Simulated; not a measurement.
**Ba: a listed cell, distorted in several ways**

Aim: see how energy, forces, stress and gap of Ba answer to further strains and shifts, swapped elements, distortions that keep the symmetry. Nothing is relaxed unless a step says so.

Computed with an electronic-structure code (DFT PBE, scalar-relativistic, plane waves, PAW, unless a step's input says otherwise).

**1. Starting point**

The structure is tetragonal, space group P4/mmm (No. 123). The conventional cell has a = 4.000 Å, b = 4.000 Å, c = 3.606 Å, α = 90.00°, β = 90.00°, γ = 90.00°. Ba (site symmetry 4/mmm) is surrounded by 6 Ba at 3.61 to 4.00 Å.

As a file:

```cif
data_structure
_symmetry_space_group_name_H-M 'P4/mmm'
_symmetry_Int_Tables_number 123
_cell_length_a 3.9997
_cell_length_b 3.9997
_cell_length_c 3.6055
_cell_angle_alpha 90.000
_cell_angle_beta 90.000
_cell_angle_gamma 90.000
_cell_volume 57.68
loop_
_atom_site_label
_atom_site_type_symbol
_atom_site_symmetry_multiplicity
_atom_site_Wyckoff_symbol
_atom_site_fract_x
_atom_site_fract_y
_atom_site_fract_z
_atom_site_occupancy
Ba1 Ba 1 d 0.50000 0.50000 0.50000 1
```

The structure comes from the Materials Project (structure only).

**2. A distortion of lower symmetry**

The change: strain xx, yy, zz, yz, xz, xy = +7.4, +7.4, -0.4, -3.9, +3.9, +6.0 %.

Contents of input.yaml:

```yaml
crystal:
  lattice:
    - [4.2946241875, 0.239979, 0.1550664305]
    - [0.239979, 4.2946241875, -0.1550664305]
    - [0.139786747, -0.139786747, 3.5903596808]
  atoms:
    - { symbol: Ba, position: [0.5, 0.5, 0.5] }
basis:
  ecutwfc: 420
kpoints:
  mp_grid: { grid: [10, 10, 10] }
hamiltonian:
  xc: pbe
scf:
  occupations: { method: gaussian, width: 0.1 }
output:
  forces: true
  stress: true
  eigenvalues: true
```

Command:

```bash
dft run input.yaml --threads 1 --pin off --max-ram 1331MiB --backend cpu --events-out ev --progress --plain --runs-dir out
```

Log:

```text
Warning: RAYON_NUM_THREADS=1 ignored (pool sized by the plan → 1); use --threads N
Engine: dft, x86_64-unknown-linux-gnu
Pseudopotentials: kind: paw
Pseudopotential: Ba, paw, valence charge 10, recommended cutoff 420 eV (normal), Ba.paw
Functional definition: PBE
  parameter kappa = 0.804
  parameter beta = 0.06672455060314922
  exchange = pbe_x(kappa = kappa, mu = beta*pi^2/3)
  correlation = pbe_c(beta = beta)
Crystal: 1 atoms, lattice volume = 65.817 Å³
Basis set: ecut = 420 eV, 1261 PW (Γ), exchange–correlation on 60×60×50 points (8 copies of the dense FFT grid, shifted against one another)
Bands: 9, of which v1, the nominal top of the filled ones, is band 5 counted from 1 (4 counted from 0)
Symmetry: 4 space group operations
Space group: C2/m (ITA 12), of the structure as read, at distance tolerance 4.0e-5 Å
k-points: 282 of 1000
Non-local potential: Ba, projectors of the file, l = 0: 3, l = 1: 2, l = 2: 2, l = 3: 2
PAW form: soft (Blöchl's): semilocal exchange-correlation on the pseudo side does not see the compensation charge
PAW one-centre angular grid: Ba, 194 points (default); XC on 64 Gauss nodes
Initial density: superposition of atomic densities (neutral atoms: chi_scale 0, normalization atom), corrected by the library's trained network
Initial wavefunctions: pseudopotential atomic-orbital guess
Functional: x = pbe(κ = 0.804, μ = 0.2195149727645171), c = pbe(β = 0.06672455060314922)
SCF iter   1: F=—  HF=-5949.116772 eV  |F-HF|=—  |Δ(HF+E_count)|=         —  Δρ=1.48e-3  dr2=2.97e-3  ethr=1.77e-3  ⟨swp⟩=7.5  Hψ=24945  notcnv=0
preconditioner: auto → none  [metal: Δε(μ)=0.012 eV  Ē_g=2.568 eV  σ=0.100 eV  W_gap=0.07  n_scr=8 (ndim 8)  ℏωp=6.5 eV  f_vac=0.000  D(μ)=1.33/eV (n_scr^D=6)  sad-step TF]
SCF iter   2: F=—  HF=-5949.117120 eV  |F-HF|=—  |Δ(HF+E_count)|=   3.48e-4  Δρ=1.03e-3  dr2=1.72e-3  ethr=2.97e-5  ⟨swp⟩=1.9  Hψ=5374  notcnv=0
SCF iter   3: F=—  HF=-5949.117106 eV  |F-HF|=—  |Δ(HF+E_count)|=   1.38e-5  Δρ=4.76e-4  dr2=2.47e-4  ethr=1.72e-5  ⟨swp⟩=2.1  Hψ=3712  notcnv=0
SCF iter   4: F=—  HF=-5949.117118 eV  |F-HF|=—  |Δ(HF+E_count)|=   1.27e-5  Δρ=1.85e-4  dr2=3.46e-5  ethr=2.47e-6  ⟨swp⟩=1.0  Hψ=2544  notcnv=0
SCF iter   5: F=—  HF=-5949.117110 eV  |F-HF|=—  |Δ(HF+E_count)|=   8.16e-6  Δρ=2.52e-5  dr2=6.13e-7  ethr=3.46e-7  ⟨swp⟩=2.2  Hψ=3887  notcnv=0
SCF iter   6: F=—  HF=-5949.117110 eV  |F-HF|=—  |Δ(HF+E_count)|=   8.27e-8  Δρ=1.20e-5  dr2=1.63e-7  ethr=1.00e-9  ⟨swp⟩=6.8  Hψ=17161  notcnv=0
SCF iter   7: F=-5949.117110 eV  HF=-5949.117110 eV  |F-HF|=1.36e-9  |Δ(HF+E_count)|=   6.58e-8  Δρ=1.93e-6  dr2=2.96e-9  ethr=1.00e-9  ⟨swp⟩=5.6  Hψ=13374  notcnv=0
SCF 1 converged in 7 iterations: F = -5949.117110 eV  dr2 = 2.96e-9
SCF converged after 7 iterations
Free energy (F): -5949.117110 eV
Harris-Foulkes:  -5949.117110 eV  (|F-HF|=1.36e-9)
Internal energy: -5949.110432 eV  (E = F + TS)
E sigma→0 (E₀):  -5949.113771 eV
Entropy (-TS):   -0.006679 eV (-6.679 meV/atom)
Fermi energy:    5.377852 eV
--- Per-component energies (eV) ---
  E_band       = -91.406850
  E_kinetic    = 166.717454
  E_local      = -412.642666  (includes V_loc(G=0)·N_el)
  E_nonlocal   = 57.146717
  E_hartree    = 133.401669
  E_xc         = -166.555185
  E_vxc        = -133.667698  (∫ρ·V_xc dr)
  E_paw        = -5225.843812  (= ΣΔE_a)
  E_vpaw       = -35.764663  (= ΣTr[D̂ρ^β])
  E_aug_tail   = -0.000002  (compensation charges beyond the density's cutoff)
  E_ewald      = -501.334606
  E_smearing   = -0.006679  (= −TS)
  E_closure    = -0.000000  (closes the sum)
  Σ components = -5949.117110   (vs F -5949.117110, Δ=0.00e0)
--- Forces (eV/Å), atoms counted from 1 ---
  atom   1  Ba     0.00000000     0.00000000     0.00000000
  max |Σ_I F_I| component: 0.00e0 eV/Å
--- Stress (GPa, compression-positive) ---
       -1.981772       0.474140       0.272108
        0.474140      -1.981772      -0.272108
        0.272108      -0.272108       3.768985
  P = ⅓ Tr σ = -0.0649 GPa (-0.649 kbar)
--- Band table (eV; the first three rows and the last of 282) ---
  k-point 0: bands = ["-23.8095", "-8.8055", "-8.7861", "-8.2949", "2.9209", "5.4194", "5.5680", "9.0785", "10.3367"]
  k-point 1: bands = ["-23.7944", "-8.7897", "-8.7706", "-8.4524", "3.1044", "5.6447", "5.7150", "9.1216", "9.4365"]
  k-point 2: bands = ["-23.7543", "-8.8397", "-8.7480", "-8.7295", "3.5684", "5.8604", "6.5080", "8.4107", "8.5267"]
  k-point 281: bands = ["-23.6076", "-9.6371", "-8.9190", "-8.8588", "4.8737", "5.2271", "6.4217", "8.8646", "10.3402"]
```

It took 27 s on 1 thread of an x86-64 CPU, shared host; peak memory 0.47 GiB.

**3. Changed: occupations.method methfessel_paxton, occupations.width 0.15, chi_scale 0.0**

Changes to input.yaml since step 2:

```diff
@@ -14,6 +14,7 @@
 scf:
-  occupations: { method: gaussian, width: 0.1 }
+  occupations: { method: methfessel_paxton, width: 0.15 }
+  initial_density: { chi_scale: 0.0 }
 output:
   forces: true
+  eigenvalues: true
   stress: true
-  eigenvalues: true
```

Command:

```bash
dft run input.yaml --threads 1 --pin off --max-ram 1331MiB --backend cpu --events-out ev --progress --plain --runs-dir out
```

Log:

```text
Warning: RAYON_NUM_THREADS=1 ignored (pool sized by the plan → 1); use --threads N
[... 8 set-up lines as earlier in the session ...]
Crystal: 1 atoms, lattice volume = 65.817 Å³
Basis set: ecut = 420 eV, 1261 PW (Γ), exchange–correlation on 60×60×50 points (8 copies of the dense FFT grid, shifted against one another)
Bands: 9, of which v1, the nominal top of the filled ones, is band 5 counted from 1 (4 counted from 0)
[... 2 set-up lines as earlier in the session ...]
k-points: 282 of 1000
[... 3 set-up lines as earlier in the session ...]
Initial density: superposition of atomic densities (chi_scale 0, normalization cell)
[... 2 set-up lines as earlier in the session ...]
SCF iter   1: F=—  HF=-5949.115767 eV  |F-HF|=—  |Δ(HF+E_count)|=         —  Δρ=8.27e-3  dr2=7.34e-2  ethr=3.10e-3  ⟨swp⟩=7.2  Hψ=24032  notcnv=0
preconditioner: auto → none  [metal: Δε(μ)=0.007 eV  Ē_g=2.567 eV  σ=0.150 eV  W_gap=0.04  n_scr=8 (ndim 8)  ℏωp=6.5 eV  f_vac=0.000  D(μ)=1.40/eV (n_scr^D=8)  sad-step TF]
SCF iter   2: F=—  HF=-5949.112499 eV  |F-HF|=—  |Δ(HF+E_count)|=   3.27e-3  S|Δr|=    0.00e0  Δρ=5.27e-3  dr2=3.31e-2  ethr=7.34e-4  ⟨swp⟩=1.0  Hψ=4797  notcnv=0
SCF iter   3: F=—  HF=-5949.113704 eV  |F-HF|=—  |Δ(HF+E_count)|=   1.21e-3  S|Δr|=    0.00e0  Δρ=8.62e-4  dr2=7.87e-4  ethr=3.31e-4  ⟨swp⟩=2.9  Hψ=4376  notcnv=0
SCF iter   4: F=—  HF=-5949.113708 eV  |F-HF|=—  |Δ(HF+E_count)|=   4.18e-6  S|Δr|=    0.00e0  Δρ=2.85e-4  dr2=1.16e-4  ethr=7.87e-6  ⟨swp⟩=2.0  Hψ=3939  notcnv=0
SCF iter   5: F=—  HF=-5949.113679 eV  |F-HF|=—  |Δ(HF+E_count)|=   2.94e-5  S|Δr|=    0.00e0  Δρ=7.12e-5  dr2=5.54e-6  ethr=1.16e-6  ⟨swp⟩=2.7  Hψ=4017  notcnv=0
SCF iter   6: F=—  HF=-5949.113679 eV  |F-HF|=—  |Δ(HF+E_count)|=   1.89e-7  S|Δr|=    0.00e0  Δρ=1.73e-5  dr2=1.37e-7  ethr=5.54e-8  ⟨swp⟩=2.5  Hψ=4054  notcnv=0
SCF iter   7: F=-5949.113679 eV  HF=-5949.113679 eV  |F-HF|=2.47e-10  |Δ(HF+E_count)|=   1.66e-7  S|Δr|=    0.00e0  Δρ=7.22e-7  dr2=2.84e-10  ethr=1.00e-9  ⟨swp⟩=6.4  Hψ=16974  notcnv=0
SCF 1 converged in 7 iterations: F = -5949.113679 eV  dr2 = 2.84e-10
SCF converged after 7 iterations
Stability not checked: this state was not tested for a lower state beside it, because cold or Methfessel-Paxton smearing, or corrected tetrahedra, fill the levels in a way that the test cannot read (fill_not_monotonic; see scf.lower_state_search)
Free energy (F): -5949.113679 eV
Harris-Foulkes:  -5949.113679 eV  (|F-HF|=2.47e-10)
Internal energy: -5949.114619 eV  (E = F + TS)
E sigma→0 (E₀):  -5949.113914 eV
Entropy (-TS):   0.000939 eV (0.939 meV/atom)
Fermi energy:    5.375418 eV
--- Per-component energies (eV) ---
  E_band       = -91.442413
  E_kinetic    = 166.702965
  E_local      = -412.601002  (includes V_loc(G=0)·N_el)
  E_nonlocal   = 57.144632
  E_hartree    = 133.369798
  E_xc         = -166.553294
  E_vxc        = -133.664386  (∫ρ·V_xc dr)
  E_paw        = -5225.843110  (= ΣΔE_a)
  E_vpaw       = -35.764368  (= ΣTr[D̂ρ^β])
  E_aug_tail   = -0.000002  (compensation charges beyond the density's cutoff)
  E_ewald      = -501.334606
  E_smearing   = 0.000939  (= −TS)
  E_closure    = 0.000000  (closes the sum)
  Σ components = -5949.113679   (vs F -5949.113679, Δ=0.00e0)
--- Forces (eV/Å), atoms counted from 1 ---
  atom   1  Ba     0.00000000     0.00000000     0.00000000
  max |Σ_I F_I| component: 1.58e-30 eV/Å
--- Stress (GPa, compression-positive) ---
       -2.001444       0.475607       0.270163
        0.475607      -2.001444      -0.270163
        0.270163      -0.270163       3.794916
  P = ⅓ Tr σ = -0.0693 GPa (-0.693 kbar)
--- Band table (eV; the first three rows and the last of 282) ---
  k-point 0: bands = ["-23.8135", "-8.8086", "-8.7893", "-8.2999", "2.9207", "5.4172", "5.5673", "9.0769", "10.3351"]
  k-point 1: bands = ["-23.7984", "-8.7928", "-8.7738", "-8.4574", "3.1043", "5.6439", "5.7126", "9.1199", "9.4338"]
  k-point 2: bands = ["-23.7584", "-8.8445", "-8.7511", "-8.7327", "3.5684", "5.8596", "6.5056", "8.4080", "8.5239"]
  k-point 281: bands = ["-23.6117", "-9.6418", "-8.9220", "-8.8617", "4.8718", "5.2253", "6.4214", "8.8646", "10.3394"]
```

Run time: 25 s. Hardware: 1 thread of an x86-64 CPU, shared host; peak memory 0.45 GiB.

```csv
run,ending,energy change,pressure (GPa),gap (eV),force (eV/Å),cycles,time
step 2,converged,0,-0.1,0.00,0.00,7,27 s
variant,converged,-0.1 meV/atom (σ→0),-0.1,0.00,0.00,7,25 s
```

Changing the smearing and start hardly moves the energy: -0.1 meV/atom.

**4. A distortion that keeps the symmetry**

Against the listed cell: strain xx, yy, zz, yz, xz, xy = -1.7, -1.7, +1.3, +0.0, +0.0, +0.0 %.

Contents of input.yaml:

```yaml
crystal:
  lattice:
    - [3.931495964, 0.0, 0.0]
    - [0.0, 3.931495964, 0.0]
    - [0.0, 0.0, 3.6522667854]
  atoms:
    - { symbol: Ba, position: [0.5, 0.5, 0.5] }
basis:
  ecutwfc: 420
kpoints:
  mp_grid: { grid: [10, 10, 12] }
hamiltonian:
  xc: pbe
scf:
  occupations: { method: gaussian, width: 0.1 }
output:
  forces: true
  stress: true
  eigenvalues: true
  populations: true
  write_density: true
  write_potential: true
  elf: true
  volumetric_format: npy
```

Command:

```bash
dft run input.yaml --threads 1 --pin off --max-ram 1331MiB --backend cpu --events-out ev --progress --plain --runs-dir out
```

Log:

```text
Warning: RAYON_NUM_THREADS=1 ignored (pool sized by the plan → 1); use --threads N
[... 8 set-up lines as earlier in the session ...]
Crystal: 1 atoms, lattice volume = 56.452 Å³
Basis set: ecut = 420 eV, 1093 PW (Γ), exchange–correlation on 54×54×50 points (8 copies of the dense FFT grid, shifted against one another)
Bands: 9, of which v1, the nominal top of the filled ones, is band 5 counted from 1 (4 counted from 0)
Symmetry: 16 space group operations
Space group: P4/mmm (ITA 123), of the structure as read, at distance tolerance 3.8e-5 Å
k-points: 147 of 1200
[... 6 set-up lines as earlier in the session ...]
SCF iter   1: F=—  HF=-5949.202997 eV  |F-HF|=—  |Δ(HF+E_count)|=         —  Δρ=2.02e-3  dr2=5.76e-3  ethr=1.77e-3  ⟨swp⟩=7.3  Hψ=12701  notcnv=0
preconditioner: auto → none  [metal: Δε(μ)=0.001 eV  Ē_g=2.826 eV  σ=0.100 eV  W_gap=0.01  n_scr=6 (ndim 8)  ℏωp=7.0 eV  f_vac=0.000  D(μ)=0.70/eV (n_scr^D=0)  sad-step TF]
SCF iter   2: F=—  HF=-5949.202946 eV  |F-HF|=—  |Δ(HF+E_count)|=   5.08e-5  Δρ=1.46e-3  dr2=3.32e-3  ethr=5.76e-5  ⟨swp⟩=1.0  Hψ=2510  notcnv=0
SCF iter   3: F=—  HF=-5949.202456 eV  |F-HF|=—  |Δ(HF+E_count)|=   4.89e-4  Δρ=6.77e-4  dr2=4.15e-4  ethr=3.32e-5  ⟨swp⟩=2.5  Hψ=1908  notcnv=0
SCF iter   4: F=—  HF=-5949.202440 eV  |F-HF|=—  |Δ(HF+E_count)|=   1.68e-5  Δρ=2.58e-4  dr2=5.86e-5  ethr=4.15e-6  ⟨swp⟩=1.0  Hψ=1323  notcnv=0
SCF iter   5: F=—  HF=-5949.202419 eV  |F-HF|=—  |Δ(HF+E_count)|=   2.11e-5  Δρ=2.98e-5  dr2=3.97e-7  ethr=5.86e-7  ⟨swp⟩=2.0  Hψ=2066  notcnv=0
SCF iter   6: F=-5949.202419 eV  HF=-5949.202419 eV  |F-HF|=3.49e-8  |Δ(HF+E_count)|=   2.65e-7  Δρ=7.17e-6  dr2=4.85e-8  ethr=1.00e-9  ⟨swp⟩=10.8  Hψ=12110  notcnv=0
SCF 1 converged in 6 iterations: F = -5949.202419 eV  dr2 = 4.85e-8
SCF converged after 6 iterations
Free energy (F): -5949.202419 eV
Harris-Foulkes:  -5949.202419 eV  (|F-HF|=3.49e-8)
Internal energy: -5949.198816 eV  (E = F + TS)
E sigma→0 (E₀):  -5949.200617 eV
Entropy (-TS):   -0.003603 eV (-3.603 meV/atom)
Fermi energy:    6.605191 eV
--- Per-component energies (eV) ---
  E_band       = -78.084610
  E_kinetic    = 167.511011
  E_local      = -366.219518  (includes V_loc(G=0)·N_el)
  E_nonlocal   = 57.247060
  E_hartree    = 116.792019
  E_xc         = -167.097392
  E_vxc        = -134.411428  (∫ρ·V_xc dr)
  E_paw        = -5225.889597  (= ΣΔE_a)
  E_vpaw       = -35.799812  (= ΣTr[D̂ρ^β])
  E_aug_tail   = -0.000002  (compensation charges beyond the density's cutoff)
  E_ewald      = -531.542398
  E_smearing   = -0.003603  (= −TS)
  E_closure    = -0.000000  (closes the sum)
  Σ components = -5949.202419   (vs F -5949.202419, Δ=0.00e0)
--- Forces (eV/Å), atoms counted from 1 ---
  atom   1  Ba     0.00000000     0.00000000     0.00000000
  max |Σ_I F_I| component: 1.10e-29 eV/Å
--- Stress (GPa, compression-positive) ---
       -0.204208       0.000000       0.000000
        0.000000      -0.204208       0.000000
        0.000000       0.000000       2.613344
  P = ⅓ Tr σ = 0.7350 GPa (7.350 kbar)
--- Band table (eV; the first three rows and the last of 147) ---
  k-point 0: bands = ["-22.4508", "-7.2658", "-7.2658", "-7.0124", "4.0546", "6.5886", "6.6104", "11.5590", "12.1398"]
  k-point 1: bands = ["-22.4417", "-7.2566", "-7.2566", "-7.1123", "4.1823", "6.6559", "6.7653", "11.4657", "11.4657"]
  k-point 2: bands = ["-22.4167", "-7.3735", "-7.2312", "-7.2312", "4.5185", "6.7870", "7.2643", "10.6709", "10.6709"]
  k-point 146: bands = ["-22.1932", "-8.0950", "-7.7169", "-7.7169", "6.3154", "6.3154", "6.8755", "10.0070", "12.4583"]
--- Löwdin populations: 1 site ---
  site symbol       q [e]
     0     Ba      9.0142
  spilling = 0.098581 (of n_electrons = 10.000000)
```

It took 15 s on 1 thread of an x86-64 CPU, shared host; peak memory 0.37 GiB.

By site:

```csv
atom,Löwdin electrons
Ba1,9.01
```

The Löwdin counts miss 0.99 of the 10 electrons, which the atomic orbitals do not span, so they are no charges.

Density in a lattice plane of the grid's cell (edges 3.93 and 3.65 Å, at 0.500 of the third edge), which holds Ba.

Ten even steps from '0' (0.04 e/Å³) to '9' (1.33 e/Å³):
```
000000000000000000000000
000000000000000000000000
000000001112221110000000
000000012345554321000000
000001134678887643110000
000001357999999975310000
000012479997679997421000
000012589964346998521000
000013589852125898531000
000012589964346998521000
000012479997679997421000
000001357999999975310000
000001134678887643110000
000000012345554321000000
000000001112221110000000
000000000000000000000000
000000000000000000000000
000000000000000000000000
```
Columns run along the first of these edges and rows up along the second, over one cell in 24 and 18 even steps from the bottom left corner. Atoms in the plane (fractional): Ba at (0.50, 0.50).

ELF in the same plane.

Ten even steps from '0' (0.01) to '9' (0.86):
```
554321100000000000112345
443211111122222111111234
322111224566666542211122
211112357899999875321111
111124689999999998642111
000135899998789999853100
000147999863236899974100
000247999620002699974200
000258998510001589985200
000247999620002699974200
000147999863236899974100
000135899998789999853100
111124689999999998642111
211112357899999875321111
322111224566666542211122
443211111122222111111234
554321100000000000112345
554322100000000000122345
```
Columns run along the first of these edges and rows up along the second, over one cell in 24 and 18 even steps from the bottom left corner. Atoms in the plane (fractional): Ba at (0.50, 0.50).

Both are smooth fields of the valence electrons: close to the nuclei they are not physical.

The highest ELF values outside the cores: 0.76 between the atoms, 3.3 Å from Ba.

**5. A distortion of lower symmetry**

What differs from the listed cell: strain xx, yy, zz, yz, xz, xy = +1.5, +1.6, -0.5, +0.0, +0.0, +4.0 %.

Contents of input.yaml:

```yaml
crystal:
  lattice:
    - [4.059724743, 0.159986, 0.0]
    - [0.159986, 4.063884379, 0.0]
    - [0.0, 0.0, 3.5857806463]
  atoms:
    - { symbol: Ba, position: [0.5, 0.5, 0.5] }
basis:
  ecutwfc: 420
kpoints:
  mp_grid: { grid: [10, 10, 10] }
hamiltonian:
  xc: pbe
scf:
  occupations: { method: gaussian, width: 0.1 }
output:
  forces: true
  stress: true
  eigenvalues: true
```

Command:

```bash
dft run input.yaml --threads 1 --pin off --max-ram 1331MiB --backend cpu --events-out ev --progress --plain --runs-dir out
```

Log:

```text
Warning: RAYON_NUM_THREADS=1 ignored (pool sized by the plan → 1); use --threads N
[... 8 set-up lines as earlier in the session ...]
Crystal: 1 atoms, lattice volume = 59.067 Å³
Basis set: ecut = 420 eV, 1131 PW (Γ), exchange–correlation on 60×60×48 points (8 copies of the dense FFT grid, shifted against one another)
Bands: 9, of which v1, the nominal top of the filled ones, is band 5 counted from 1 (4 counted from 0)
[... 1 set-up line as earlier in the session ...]
Space group: P2/m (ITA 10), of the structure as read, at distance tolerance 3.9e-5 Å
k-points: 312 of 1000
[... 6 set-up lines as earlier in the session ...]
SCF iter   1: F=—  HF=-5949.171749 eV  |F-HF|=—  |Δ(HF+E_count)|=         —  Δρ=2.02e-3  dr2=6.12e-3  ethr=1.77e-3  ⟨swp⟩=7.4  Hψ=27228  notcnv=0
preconditioner: auto → none  [metal: Δε(μ)=0.016 eV  Ē_g=2.751 eV  σ=0.100 eV  W_gap=0.09  n_scr=6 (ndim 8)  ℏωp=6.8 eV  f_vac=0.000  D(μ)=0.99/eV (n_scr^D=4)  sad-step TF]
SCF iter   2: F=—  HF=-5949.171683 eV  |F-HF|=—  |Δ(HF+E_count)|=   6.65e-5  Δρ=1.40e-3  dr2=3.23e-3  ethr=6.12e-5  ⟨swp⟩=1.1  Hψ=5349  notcnv=0
SCF iter   3: F=—  HF=-5949.171246 eV  |F-HF|=—  |Δ(HF+E_count)|=   4.37e-4  Δρ=5.89e-4  dr2=3.36e-4  ethr=3.23e-5  ⟨swp⟩=2.5  Hψ=4008  notcnv=0
SCF iter   4: F=—  HF=-5949.171212 eV  |F-HF|=—  |Δ(HF+E_count)|=   3.36e-5  Δρ=1.98e-4  dr2=3.55e-5  ethr=3.36e-6  ⟨swp⟩=1.0  Hψ=2808  notcnv=0
SCF iter   5: F=—  HF=-5949.171197 eV  |F-HF|=—  |Δ(HF+E_count)|=   1.48e-5  Δρ=2.22e-5  dr2=1.51e-7  ethr=3.55e-7  ⟨swp⟩=2.1  Hψ=4236  notcnv=0
SCF iter   6: F=-5949.171198 eV  HF=-5949.171198 eV  |F-HF|=2.73e-8  |Δ(HF+E_count)|=   2.46e-7  Δρ=5.65e-6  dr2=3.58e-8  ethr=1.00e-9  ⟨swp⟩=7.0  Hψ=19329  notcnv=0
SCF 1 converged in 6 iterations: F = -5949.171198 eV  dr2 = 3.58e-8
SCF converged after 6 iterations
Free energy (F): -5949.171198 eV
Harris-Foulkes:  -5949.171198 eV  (|F-HF|=2.73e-8)
Internal energy: -5949.165967 eV  (E = F + TS)
E sigma→0 (E₀):  -5949.168582 eV
Entropy (-TS):   -0.005231 eV (-5.231 meV/atom)
Fermi energy:    6.230554 eV
--- Per-component energies (eV) ---
  E_band       = -82.265590
  E_kinetic    = 167.289189
  E_local      = -380.887859  (includes V_loc(G=0)·N_el)
  E_nonlocal   = 57.213289
  E_hartree    = 122.049448
  E_xc         = -166.939135
  E_vxc        = -134.195523  (∫ρ·V_xc dr)
  E_paw        = -5225.874709  (= ΣΔE_a)
  E_vpaw       = -35.787261  (= ΣTr[D̂ρ^β])
  E_aug_tail   = -0.000002  (compensation charges beyond the density's cutoff)
  E_ewald      = -522.016187
  E_smearing   = -0.005231  (= −TS)
  E_closure    = -0.000000  (closes the sum)
  Σ components = -5949.171198   (vs F -5949.171198, Δ=0.00e0)
--- Forces (eV/Å), atoms counted from 1 ---
  atom   1  Ba     0.00000000     0.00000000     0.00000000
  max |Σ_I F_I| component: 0.00e0 eV/Å
--- Stress (GPa, compression-positive) ---
       -1.132769       0.383176       0.000000
        0.383176      -1.160968       0.000000
        0.000000       0.000000       3.581564
  P = ⅓ Tr σ = 0.4293 GPa (4.293 kbar)
--- Band table (eV; the first three rows and the last of 312) ---
  k-point 0: bands = ["-22.8810", "-7.7790", "-7.7606", "-7.3579", "3.7006", "6.2012", "6.2912", "10.6179", "11.5745"]
  k-point 1: bands = ["-22.8654", "-7.7630", "-7.7449", "-7.5204", "3.8853", "6.3649", "6.4928", "10.6622", "10.7215"]
  k-point 2: bands = ["-22.8241", "-7.9191", "-7.7208", "-7.7033", "4.3476", "6.5744", "7.2800", "9.6965", "9.7728"]
  k-point 311: bands = ["-22.6333", "-8.6698", "-8.0798", "-8.0082", "5.6992", "6.0708", "6.7995", "9.6615", "11.7583"]
```

It took 20 s on 1 thread of an x86-64 CPU, shared host; peak memory 0.47 GiB.

(Continued in part 2 of 2.)
